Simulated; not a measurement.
# AsH₃ with SbH₃: superposition error and deformation, part 3 of 3

Gaussian basis. Earlier steps stand in the parts before.

## Step 24: revPBE-D4/def2-TZVPPD

The inputs:

free-a/in.yaml

```yaml
crystal:
  periodic: [false, false, false]
  atoms:
    - {symbol: As, position_ang: [-0.277333, -0.230745, -1.742619]}
    - {symbol: H, position_ang: [-1.184554, -0.498252, -2.934509]}
    - {symbol: H, position_ang: [0.275957, 1.034068, -2.382410]}
    - {symbol: H, position_ang: [0.837222, -1.080380, -2.335148]}
basis:
  gaussian: {orbitals: "def2-TZVPPD.json"}
hamiltonian: {xc: {name: revPBE}, dispersion: d4}
```

free-b/in.yaml

```yaml
crystal:
  periodic: [false, false, false]
  atoms:
    - {symbol: Sb, position_ang: [0.670221, 0.229219, 1.925957]}
    - {symbol: H, position_ang: [-0.681447, 1.263378, 1.788143]}
    - {symbol: H, position_ang: [0.699366, 0.423974, 3.622089]}
    - {symbol: H, position_ang: [-0.339434, -1.141365, 2.058498]}
basis:
  gaussian: {orbitals: "def2-TZVPPD.json"}
hamiltonian: {xc: {name: revPBE}, dispersion: d4}
```

Each run has its own folder and the same command.

Launch:

```sh
$ dft run in.yaml --threads 4 --pin off --events-out ev --progress --plain --max-ram 9574MiB
```

Output in free-a (excerpt; [...] marks lines left out):

```text
Functional definition: revPBE
  name "revPBE"
  cite "Zhang & Yang, Phys. Rev. Lett. 80, 890 (1998) doi:10.1103/PhysRevLett.80.890"
  cite "Perdew, Burke & Ernzerhof, Phys. Rev. Lett. 77, 3865 (1996) doi:10.1103/PhysRevLett.77.3865"
[...]
584 factors; their error is unknown
[...]
mean field -60885.10027155 eV, -2237.4861655762 hartree, gradient 1.2e-5 eV, S^2 0.000000; 0 other end points of the search recorded, 0 dependent functions left out
reference -60885.10030793 eV, -2237.4861669130 hartree; 18, 18 occupied and 87, 87 virtual orbitals, 584 factors
Total energy: -60885.22160140 eV, -2237.4906243659 hartree
```

Output in free-b (excerpt; [...] marks lines left out):

```text
[... 4 set-up lines as earlier in the session ...]
[...]
590 factors; their error is unknown
[...]
mean field -6587.26629817 eV, -242.0775714485 hartree, gradient 2.0e-5 eV, S^2 0.000000; 0 other end points of the search recorded, 0 dependent functions left out
reference -6587.26634450 eV, -242.0775731510 hartree; 13, 13 occupied and 94, 94 virtual orbitals, 590 factors
Total energy: -6587.40426630 eV, -242.0826416837 hartree
```

Wall times: 0.4 s (free-a), 0.4 s (free-b) on 4 threads of Arm Neoverse V1, shared host; peak memory 0.44 GiB.

## Step 25: B97M-V/def2-TZVPPD

Each input of step 24 (free-a, free-b) changes in the same lines:

```diff
-hamiltonian: {xc: {name: revPBE}, dispersion: d4}
+hamiltonian: {xc: {name: B97M-V}}
```

One command serves all of them, each in its own folder.

Launch:

```sh
$ dft run in.yaml --threads 4 --pin off --events-out ev --progress --plain --max-ram 9574MiB
```

Output in free-a (excerpt; [...] marks lines left out):

```text
[... 5 set-up lines as earlier in the session ...]
  # Of w^i u^j: cxij and so on, Table III.
[...]
  gx(w, u) = cx00 + cx01*u + cx02*u^2 + (cx10 + cx11*u)*w
[...]
  gos(w, u) = cos00 + cos01*u + cos03*u^3 + cos10*w + cos32*w^3*u^2
[...]
      + integral(e_c_pw_mod_opposite_spin*gos(b97_w_opposite, b97_u_opposite)) + vv10(b, c)
584 factors; their error is unknown
[...]
mean field -60878.68952220 eV, -2237.2505748830 hartree, gradient 3.1e-5 eV, S^2 0.000000; 0 other end points of the search recorded, 0 dependent functions left out
reference -60878.68956460 eV, -2237.2505764410 hartree; 18, 18 occupied and 87, 87 virtual orbitals, 584 factors
Total energy: -60878.68956460 eV, -2237.2505764410 hartree
```

free-b printed (excerpt; [...] marks lines left out):

```text
[... 5 set-up lines as earlier in the session ...]
  # Of w^i u^j: cxij and so on, Table III.
[...]
  gx(w, u) = cx00 + cx01*u + cx02*u^2 + (cx10 + cx11*u)*w
[...]
  gos(w, u) = cos00 + cos01*u + cos03*u^3 + cos10*w + cos32*w^3*u^2
[...]
      + integral(e_c_pw_mod_opposite_spin*gos(b97_w_opposite, b97_u_opposite)) + vv10(b, c)
590 factors; their error is unknown
[...]
mean field -6585.99695839 eV, -242.0309240718 hartree, gradient 2.3e-5 eV, S^2 0.000000; 0 other end points of the search recorded, 0 dependent functions left out
reference -6585.99701118 eV, -242.0309260119 hartree; 13, 13 occupied and 94, 94 virtual orbitals, 590 factors
Total energy: -6585.99701118 eV, -242.0309260119 hartree
```

They took 1.4 s (free-a), 1.6 s (free-b) on 4 threads of Arm Neoverse V1, shared host; peak memory 0.44 GiB.

## Step 26: HSE06-D4/def2-TZVPPD

Each input of step 25 (free-a, free-b) changes in the same lines:

```diff
-hamiltonian: {xc: {name: B97M-V}}
+hamiltonian: {xc: hse06, dispersion: d4}
```

One command serves all of them, each in its own folder.

Launch:

```sh
$ dft run in.yaml --threads 4 --pin off --events-out ev --progress --plain --max-ram 9574MiB
```

free-a printed (excerpt; [...] marks lines left out):

```text
[... 6 set-up lines as earlier in the session ...]
[...]
614 factors; their error is unknown
56 factors; integrals over basis functions are off by at most 4.5e-6 eV
[...]
mean field -60882.40727554 eV, -2237.3871997983 hartree, gradient 9.9e-6 eV, S^2 0.000000; 0 other end points of the search recorded, 0 dependent functions left out
reference -60882.40730611 eV, -2237.3872009218 hartree; 18, 18 occupied and 87, 87 virtual orbitals, 614 factors
Total energy: -60882.43221340 eV, -2237.3881162479 hartree
```

Log of free-b (excerpt; [...] marks lines left out):

```text
[... 6 set-up lines as earlier in the session ...]
[...]
660 factors; their error is unknown
59 factors; integrals over basis functions are off by at most 6.4e-6 eV
[...]
mean field -6585.91865694 eV, -242.0280465464 hartree, gradient 3.7e-5 eV, S^2 0.000000; 0 other end points of the search recorded, 0 dependent functions left out
reference -6585.91869248 eV, -242.0280478526 hartree; 13, 13 occupied and 94, 94 virtual orbitals, 660 factors
Total energy: -6585.95052261 eV, -242.0292175882 hartree
```

Times: 0.55 s (free-a), 0.55 s (free-b) on 4 threads of Arm Neoverse V1, shared host; peak memory 0.44 GiB.

## Step 27: CCSD(T)/def2-TZVPPD

The same edit goes into each in.yaml of step 26 (free-a, free-b):

```diff
-hamiltonian: {xc: hse06, dispersion: d4}
+correlation: {method: ccsd_t}
```

One command serves all of them, each in its own folder.

Launch:

```sh
$ dft run in.yaml --threads 4 --pin off --events-out ev --progress --plain --max-ram 9574MiB
```

Log of free-a (excerpt; [...] marks lines left out):

```text
[... 4 set-up lines as earlier in the session ...]
[...]
602 factors; integrals over basis functions are off by at most 6.2e-4 eV
[...]
mean field -60842.79942002 eV, -2235.9316379551 hartree, gradient 2.8e-6 eV, S^2 0.000000; 0 other end points of the search recorded, 0 dependent functions left out
9 core orbitals not correlated: weight in the atoms' cores, before any rotation towards them, 1.000 or more for the frozen orbitals, at most 0.000 for the correlated occupied ones
reference -60842.79942002 eV, -2235.9316379551 hartree; 9, 9 occupied and 87, 87 virtual orbitals, 602 factors
second order -7.86349486 eV of doubles, -0.00000000 eV of singles
cycle   1  -8.03543623 eV  change   -1.7e-1 eV  update   6.8e-2
[...]
cycle   8  -8.34675683 eV  change   -1.6e-5 eV  update   1.8e-5
perturbative correction -0.26808249 eV, -0.0098518500 hartree
Total energy: -60851.41425934 eV, -2236.2482274608 hartree
```

Output in free-b (excerpt; [...] marks lines left out):

```text
[... 4 set-up lines as earlier in the session ...]
[...]
766 factors; integrals over basis functions are off by at most 9.9e-4 eV
[...]
mean field -6557.41503825 eV, -240.9805578800 hartree, gradient 1.4e-6 eV, S^2 0.000000; 0 other end points of the search recorded, 0 dependent functions left out
4 core orbitals not correlated: weight in the atoms' cores, before any rotation towards them, 1.000 or more for the frozen orbitals, at most 0.000 for the correlated occupied ones
reference -6557.41503825 eV, -240.9805578800 hartree; 9, 9 occupied and 94, 94 virtual orbitals, 766 factors
second order -10.07318933 eV of doubles, -0.00000000 eV of singles
cycle   1  -10.02352692 eV  change    5.0e-2 eV  update   7.8e-2
[...]
cycle   9  -10.35706002 eV  change   -6.1e-7 eV  update   7.4e-6
perturbative correction -0.26850449 eV, -0.0098673579 hartree
Total energy: -6568.04060275 eV, -241.3710401732 hartree
```

Times: 1.6 s (free-a), 2.2 s (free-b) on 4 threads of Arm Neoverse V1, shared host; peak memory 0.44 GiB.

## Step 28: The split

```
      method  interaction with counterpoise (kcal/mol)  without  superposition error  deformation  binding energy
      PBE-D4                                     -1.98    -2.12                 0.13         0.07           -1.91
   revPBE-D4                                     -1.62    -1.77                 0.15         0.07           -1.55
     BLYP-D4                                     -1.60    -1.73                 0.13         0.05           -1.54
   r2SCAN-D4                                     -1.17    -1.28                 0.12         0.04           -1.12
      B97M-V                                     -1.42    -1.53                 0.11         0.00           -1.42
     PBE0-D4                                     -1.84    -1.96                 0.12         0.02           -1.83
    B3LYP-D4                                     -1.68    -1.79                 0.12         0.01           -1.67
    HSE06-D4                                     -1.86    -1.97                 0.11         0.02           -1.84
     wB97X-V                                     -1.40    -1.52                 0.12        -0.03           -1.43
     wB97M-V                                     -1.45    -1.60                 0.16         0.00           -1.45
      B2PLYP                                     -0.28    -0.55                 0.27        -0.01           -0.28
Hartree-Fock                                      1.03     0.92                 0.11        -0.18            0.86
         MP2                                     -1.37    -2.02                 0.65        -0.02           -1.39
        CCSD                                     -0.59    -1.19                 0.60        -0.03           -0.62
     CCSD(T)                                     -0.92    -1.56                 0.63        -0.01           -0.93
```

## Step 29: Outcome

The summary covers parts 1 to 3.

```
            quantity           value
interaction, CCSD(T)  -0.92 kcal/mol
 superposition error   0.63 kcal/mol
         deformation  -0.01 kcal/mol
      binding energy  -0.93 kcal/mol
```

What this shows: In this basis the superposition error is 0.63 kcal/mol for CCSD(T) and 0.13 kcal/mol on average for the plain functionals: correlated methods borrow far more, since they need many more functions to converge. The free shapes are PBE0-D4 minima, so other methods can show a small negative deformation energy.
